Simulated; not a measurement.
# CH₄Cl₂OTi: a spread of methods and bases

Aim: run CH₄Cl₂OTi under a spread of inputs, and see what each costs and gives.

Computed with an electronic-structure code, Gaussian basis. Level: the settings change from run to run.

**1. The geometry**

The geometry comes from an earlier relaxation with PBE0-D4 in a triple-zeta def2 set; it is a stationary point, not always the lowest conformer.

SMILES `[CH3][Ti]([OH])([Cl])[Cl]`, 9 atoms, charge 0, spin multiplicity 1.

Atoms are counted from 1 here; the program's logs count them from 0.

Bond lengths: C1–Ti2 2.035 Å, C1–H6 1.094 Å, C1–H7 1.093 Å, C1–H8 1.094 Å, Ti2–O3 1.753 Å, Ti2–Cl4 2.196 Å, Ti2–Cl5 2.196 Å, O3–H9 0.956 Å. Angles: Ti2–C1–H6 108.7°, Ti2–C1–H7 109.1°, Ti2–C1–H8 108.7°, H6–C1–H7 110.2°, H6–C1–H8 109.9°, H7–C1–H8 110.2°, C1–Ti2–O3 105.0°, C1–Ti2–Cl4 105.9°, C1–Ti2–Cl5 105.9°, O3–Ti2–Cl4 113.0°, O3–Ti2–Cl5 113.0°, Cl4–Ti2–Cl5 113.1°, Ti2–O3–H9 152.5°.

Geometry (Å):

```xyz
9
charge 0, multiplicity 1
C    -1.3032    0.2493   -0.0403
Ti    0.6973   -0.0177   -0.2995
O     1.2626   -0.7007    1.2125
Cl    0.9068   -1.3970   -1.9950
Cl    1.5245    1.9758   -0.7028
H    -1.4597    0.9272    0.8036
H    -1.7274    0.6771   -0.9526
H    -1.7612   -0.7212    0.1707
H     1.9486   -1.0390    1.7862
```

**2. PBE-QIDH/def2-TZVPD**

This run has multiplicity 3.

in.yaml

```yaml
crystal:
  periodic: [false, false, false]
  atoms:
    - {symbol: C, position_ang: [-1.303204, 0.249330, -0.040350]}
    - {symbol: Ti, position_ang: [0.697302, -0.017692, -0.299458]}
    - {symbol: O, position_ang: [1.262640, -0.700699, 1.212499]}
    - {symbol: Cl, position_ang: [0.906838, -1.396973, -1.995022]}
    - {symbol: Cl, position_ang: [1.524517, 1.975776, -0.702761]}
    - {symbol: H, position_ang: [-1.459708, 0.927169, 0.803596]}
    - {symbol: H, position_ang: [-1.727366, 0.677088, -0.952631]}
    - {symbol: H, position_ang: [-1.761248, -0.721161, 0.170722]}
    - {symbol: H, position_ang: [1.948629, -1.039039, 1.786205]}
basis:
  gaussian: {orbitals: def2-TZVPD}
magnetization: {spin_polarized: true, initial_magnetization: 2}
hamiltonian: {xc: {name: PBE-QIDH}}
output: {forces: true}
```

Started as:

```console
dft run in.yaml --threads 4 --pin off --events-out ev --progress --plain --max-ram 10444MiB
```

Log, cut to the lines that bear on the results:

```text
Functional definition: PBE-QIDH
  name "PBE-QIDH"
  cite "Brémond, Sancho-García, Pérez-Jiménez & Adamo, J. Chem. Phys. 141, 031101 (2014) doi:10.1063/1.4890314"
  cite "Perdew, Burke & Ernzerhof, Phys. Rev. Lett. 77, 3865 (1996) doi:10.1103/PhysRevLett.77.3865"
[...]
1754 factors; integrals over basis functions are off by at most 9.4e-4 eV
[...]
mean field -51276.95021848 eV, -1884.3931637639 hartree, gradient 9.1e-6 eV, S^2 2.008843; 7 other end points of the search recorded, 0 dependent functions left out
17 core orbitals not correlated: weight in the atoms' cores, before any rotation towards them, 1.000 or more for the frozen orbitals, at most 0.000 for the correlated occupied ones
reference -51276.95024253 eV, -1884.3931646477 hartree; 21, 19 occupied and 215, 217 virtual orbitals, 1754 factors
second order -34.19056706 eV of doubles, -0.00000000 eV of singles
[...]
Total energy: -51288.34709822 eV, -1884.8119913691 hartree
Atom 0 at    -1.303204     0.249330    -0.040350 Å, force    -5.785463     0.706147     0.920259 eV/Å
Atom 1 at     0.697302    -0.017692    -0.299458 Å, force     3.310793    -0.537594    -0.181856 eV/Å
Atom 2 at     1.262640    -0.700699     1.212499 Å, force     0.178561    -0.387553     0.928482 eV/Å
Atom 3 at     0.906838    -1.396973    -1.995022 Å, force    -0.173197    -0.518491    -0.842559 eV/Å
Atom 4 at     1.524517     1.975776    -0.702761 Å, force     0.097814     0.961451    -0.275813 eV/Å
Atom 5 at    -1.459708     0.927169     0.803596 Å, force     0.860053     0.016971    -0.069841 eV/Å
Atom 6 at    -1.727366     0.677088    -0.952631 Å, force     0.914717    -0.076929    -0.234425 eV/Å
Atom 7 at    -1.761248    -0.721161     0.170722 Å, force     0.814646    -0.233187    -0.165028 eV/Å
Atom 8 at     1.948629    -1.039039     1.786205 Å, force    -0.217923     0.069186    -0.079218 eV/Å
Dipole moment:    -0.852428    -0.111429     0.705082 e Å
```

Run time: 48 s. Hardware: 4 threads of Intel Xeon Platinum 8488C, shared host; peak memory 1.4 GiB.

Largest force 5.901 eV/Å, dipole 5.34 D, ⟨S²⟩ 2.009.

**3. r2SCAN/def2-SVP**

Options: atoms shaken by 0.03 Å, high accuracy.

in.yaml

```yaml
crystal:
  periodic: [false, false, false]
  atoms:
    - {symbol: C, position_ang: [-1.325990, 0.189676, -0.018332]}
    - {symbol: Ti, position_ang: [0.708183, -0.042334, -0.361990]}
    - {symbol: O, position_ang: [1.223546, -0.714333, 1.268271]}
    - {symbol: Cl, position_ang: [0.849842, -1.351701, -1.995290]}
    - {symbol: Cl, position_ang: [1.517529, 1.971575, -0.698150]}
    - {symbol: H, position_ang: [-1.437427, 0.950073, 0.825176]}
    - {symbol: H, position_ang: [-1.698843, 0.660184, -0.975852]}
    - {symbol: H, position_ang: [-1.792478, -0.729959, 0.156732]}
    - {symbol: H, position_ang: [1.907895, -1.073495, 1.753801]}
basis:
  gaussian: {orbitals: def2-SVP}
hamiltonian: {xc: {name: r2SCAN}}
accuracy: high
output: {forces: true}
```

The command is unchanged.

Log, cut to the lines that bear on the results:

```text
Functional definition: r2SCAN
  name "r2SCAN"
  cite "Furness, Kaplan, Ning, Perdew & Sun, J. Phys. Chem. Lett. 11, 8208 (2020) doi:10.1021/acs.jpclett.0c02405"
  cite "Furness, Kaplan, Ning, Perdew & Sun, J. Phys. Chem. Lett. 11, 9248 (2020) doi:10.1021/acs.jpclett.0c03077"
  parent r2scan
[...]
2618 factors; integrals over basis functions are off by at most 5.1e-9 eV
[...]
mean field -51298.06368784 eV, -1885.1690694517 hartree, gradient 3.2e-8 eV, S^2 0.000000; 0 other end points of the search recorded, 0 dependent functions left out
[...]
reference -51298.06369075 eV, -1885.1690695585 hartree; 37, 37 occupied and 78, 78 virtual orbitals, 2618 factors
Total energy: -51298.06369075 eV, -1885.1690695585 hartree
Atom 0 at    -1.325990     0.189676    -0.018332 Å, force     1.207871     3.181266    -0.787739 eV/Å
Atom 1 at     0.708183    -0.042334    -0.361990 Å, force    -0.235514     0.419005     3.710869 eV/Å
Atom 2 at     1.223546    -0.714333     1.268271 Å, force    -2.840802     1.911157    -3.585702 eV/Å
Atom 3 at     0.849842    -1.351701    -1.995290 Å, force     0.173789    -1.115189    -1.368462 eV/Å
Atom 4 at     1.517529     1.971575    -0.698150 Å, force    -0.001723     0.018244    -0.095970 eV/Å
Atom 5 at    -1.437427     0.950073     0.825176 Å, force     0.086754    -0.939550    -0.757558 eV/Å
Atom 6 at    -1.698843     0.660184    -0.975852 Å, force     0.117609    -0.352538     0.670522 eV/Å
Atom 7 at    -1.792478    -0.729959     0.156732 Å, force    -0.973874    -1.828166     0.515379 eV/Å
Atom 8 at     1.907895    -1.073495     1.753801 Å, force     2.465890    -1.294229     1.698660 eV/Å
Dipole moment:     0.045300    -0.243957     0.254479 e Å
```

It took 6 s on 4 threads of Intel Xeon Platinum 8488C, shared host; peak memory 0.51 GiB.

Largest force 4.958 eV/Å, dipole 1.71 D.

**4. B97/def2-TZVPD**

This run has atoms shaken by 0.15 Å, a grid of angular degree 11, a point charge of -1.00 e beside it.

in.yaml

```yaml
crystal:
  periodic: [false, false, false]
  atoms:
    - {symbol: C, position_ang: [-1.487950, 0.252338, -0.205002]}
    - {symbol: Ti, position_ang: [0.867394, -0.090734, -0.305238]}
    - {symbol: O, position_ang: [1.328560, -0.919490, 1.245238]}
    - {symbol: Cl, position_ang: [0.593274, -1.354557, -1.779709]}
    - {symbol: Cl, position_ang: [1.420806, 1.656355, -0.727979]}
    - {symbol: H, position_ang: [-1.647723, 1.009784, 0.762053]}
    - {symbol: H, position_ang: [-1.739903, 0.649548, -0.881095]}
    - {symbol: H, position_ang: [-1.927654, -0.718583, 0.527984]}
    - {symbol: H, position_ang: [2.116858, -1.074046, 1.521631]}
basis:
  gaussian: {orbitals: def2-TZVPD, final_grid: {core_spheres: 5, valence_spheres: 4, degree: 11}, point_charges: [{charge: -1.00, position_ang: [6.674, -0.351, -0.985]}]}
hamiltonian: {xc: {name: B97}}
```

Launched as before.

Log, cut to the lines that bear on the results:

```text
Functional definition: B97
  name "B97"
  cite "Becke, J. Chem. Phys. 107, 8554 (1997) doi:10.1063/1.475007"
[...]
      + integral(e_c_pw_opposite_spin*poly(b97_u_opposite, cos0, cos1, cos2))
1641 factors; their error is unknown
[...]
mean field -51304.45860336 eV, -1885.4040782625 hartree, gradient 6.9e-5 eV, S^2 0.000000; 0 other end points of the search recorded, 0 dependent functions left out
reference -51304.45865885 eV, -1885.4040803016 hartree; 37, 37 occupied and 216, 216 virtual orbitals, 1641 factors
Total energy: -51304.45865885 eV, -1885.4040803016 hartree
```

Wall time 2.5 s (4 threads of Intel Xeon Platinum 8488C, shared host); peak memory 0.65 GiB.

**5. SVWN5/def2-SVPD**

This run has charge +1, multiplicity 2, finite nuclei, high accuracy.

in.yaml

```yaml
crystal:
  periodic: [false, false, false]
  atoms:
    - {symbol: C, position_ang: [-1.303204, 0.249330, -0.040350]}
    - {symbol: Ti, position_ang: [0.697302, -0.017692, -0.299458]}
    - {symbol: O, position_ang: [1.262640, -0.700699, 1.212499]}
    - {symbol: Cl, position_ang: [0.906838, -1.396973, -1.995022]}
    - {symbol: Cl, position_ang: [1.524517, 1.975776, -0.702761]}
    - {symbol: H, position_ang: [-1.459708, 0.927169, 0.803596]}
    - {symbol: H, position_ang: [-1.727366, 0.677088, -0.952631]}
    - {symbol: H, position_ang: [-1.761248, -0.721161, 0.170722]}
    - {symbol: H, position_ang: [1.948629, -1.039039, 1.786205]}
basis:
  gaussian: {orbitals: def2-SVPD, nuclear_model: gaussian}
total_charge: 1
magnetization: {spin_polarized: true, initial_magnetization: 1}
hamiltonian: {xc: {name: SVWN5}}
accuracy: high
output: {forces: true}
```

Same command.

Log, cut to the lines that bear on the results:

```text
Functional definition: SVWN5
  name "SVWN5"
  cite "Dirac, Proc. Camb. Phil. Soc. 26, 376 (1930) doi:10.1017/S0305004100016108"
  cite "Slater, Phys. Rev. 81, 385 (1951) doi:10.1103/PhysRev.81.385"
  cite "Vosko, Wilk & Nusair, Can. J. Phys. 58, 1200 (1980) doi:10.1139/p80-159"
[...]
3335 factors; integrals over basis functions are off by at most 4.0e-9 eV
[...]
mean field -51132.08612023 eV, -1879.0695063458 hartree, gradient 1.6e-8 eV, S^2 0.752050; 10 other end points of the search recorded, 0 dependent functions left out
[...]
reference -51132.08612617 eV, -1879.0695065639 hartree; 37, 36 occupied and 126, 127 virtual orbitals, 3335 factors
Total energy: -51132.08612617 eV, -1879.0695065639 hartree
Atom 0 at    -1.303204     0.249330    -0.040350 Å, force    -1.897534     0.345263     0.313460 eV/Å
Atom 1 at     0.697302    -0.017692    -0.299458 Å, force     1.107791    -0.445431     0.370751 eV/Å
Atom 2 at     1.262640    -0.700699     1.212499 Å, force    -1.060357     0.907868    -1.997595 eV/Å
Atom 3 at     0.906838    -1.396973    -1.995022 Å, force     0.066304     0.470401     0.499668 eV/Å
Atom 4 at     1.524517     1.975776    -0.702761 Å, force    -0.169418    -0.661265     0.076145 eV/Å
Atom 5 at    -1.459708     0.927169     0.803596 Å, force     0.489126     0.493937     0.654584 eV/Å
Atom 6 at    -1.727366     0.677088    -0.952631 Å, force     0.334432     0.314896    -0.927463 eV/Å
Atom 7 at    -1.761248    -0.721161     0.170722 Å, force     0.302985    -0.987697     0.125020 eV/Å
Atom 8 at     1.948629    -1.039039     1.786205 Å, force     0.826673    -0.437972     0.885430 eV/Å
Dipole moment:    -0.484350    -0.120330     0.530605 e Å
```

It took 12 s on 4 threads of Intel Xeon Platinum 8488C, shared host; peak memory 0.89 GiB.

Largest force 2.437 eV/Å, ⟨S²⟩ 0.752.

**6. revPBE0/aug-cc-pVDZ**

This run has charge +1, multiplicity 2, atoms shaken by 0.08 Å, D3(BJ) with three-body dispersion.

in.yaml

```yaml
crystal:
  periodic: [false, false, false]
  atoms:
    - {symbol: C, position_ang: [-1.305073, 0.157157, -0.093525]}
    - {symbol: Ti, position_ang: [0.580906, -0.107732, -0.252446]}
    - {symbol: O, position_ang: [1.263534, -0.688264, 1.184877]}
    - {symbol: Cl, position_ang: [1.087079, -1.382779, -1.933229]}
    - {symbol: Cl, position_ang: [1.671197, 1.993006, -0.713468]}
    - {symbol: H, position_ang: [-1.517782, 0.976178, 0.676729]}
    - {symbol: H, position_ang: [-1.769308, 0.721492, -0.980110]}
    - {symbol: H, position_ang: [-1.668972, -0.623223, 0.051412]}
    - {symbol: H, position_ang: [1.942773, -1.145168, 1.863542]}
basis:
  gaussian: {orbitals: aug-cc-pVDZ}
total_charge: 1
magnetization: {spin_polarized: true, initial_magnetization: 1}
hamiltonian: {xc: {name: revPBE0}, dispersion: d3bjatm}
output: {forces: true}
```

Same command.

Log, cut to the lines that bear on the results:

```text
Functional definition: revPBE0
  name "revPBE0"
  cite "Zhang & Yang, Phys. Rev. Lett. 80, 890 (1998) doi:10.1103/PhysRevLett.80.890"
  cite "Adamo & Barone, J. Chem. Phys. 110, 6158 (1999) doi:10.1063/1.478522"
  cite "Perdew, Burke & Ernzerhof, Phys. Rev. Lett. 77, 3865 (1996) doi:10.1103/PhysRevLett.77.3865"
[...]
1933 factors; integrals over basis functions are off by at most 6.9e-4 eV
[...]
mean field -51295.22179026 eV, -1885.0646316418 hartree, gradient 9.4e-6 eV, S^2 0.761192; 7 other end points of the search recorded, 0 dependent functions left out
[...]
reference -51295.22188846 eV, -1885.0646352508 hartree; 37, 36 occupied and 158, 159 virtual orbitals, 1933 factors
Total energy: -51295.71999134 eV, -1885.0829401941 hartree
Atom 0 at    -1.305073     0.157157    -0.093525 Å, force     2.912994    15.711752    -2.714637 eV/Å
Atom 1 at     0.580906    -0.107732    -0.252446 Å, force     2.318228     1.054871    -1.149499 eV/Å
Atom 2 at     1.263534    -0.688264     1.184877 Å, force     2.401101    -1.848557     3.423457 eV/Å
Atom 3 at     1.087079    -1.382779    -1.933229 Å, force    -0.064754     0.003229    -0.219230 eV/Å
Atom 4 at     1.671197     1.993006    -0.713468 Å, force    -0.212770    -0.519475    -0.012019 eV/Å
Atom 5 at    -1.517782     0.976178     0.676729 Å, force     0.671992    -1.230740    -0.047297 eV/Å
Atom 6 at    -1.769308     0.721492    -0.980110 Å, force     0.917348    -1.167597     0.368217 eV/Å
Atom 7 at    -1.668972    -0.623223     0.051412 Å, force    -6.624207   -13.512200     2.737843 eV/Å
Atom 8 at     1.942773    -1.145168     1.863542 Å, force    -2.319933     1.508718    -2.386835 eV/Å
Dipole moment:    -0.202031     0.130414     0.582618 e Å
```

It took 26 s on 4 threads of Intel Xeon Platinum 8488C, shared host; peak memory 1 GiB.

Largest force 16.208 eV/Å, ⟨S²⟩ 0.761.

(Continued in part 2 of 2.)
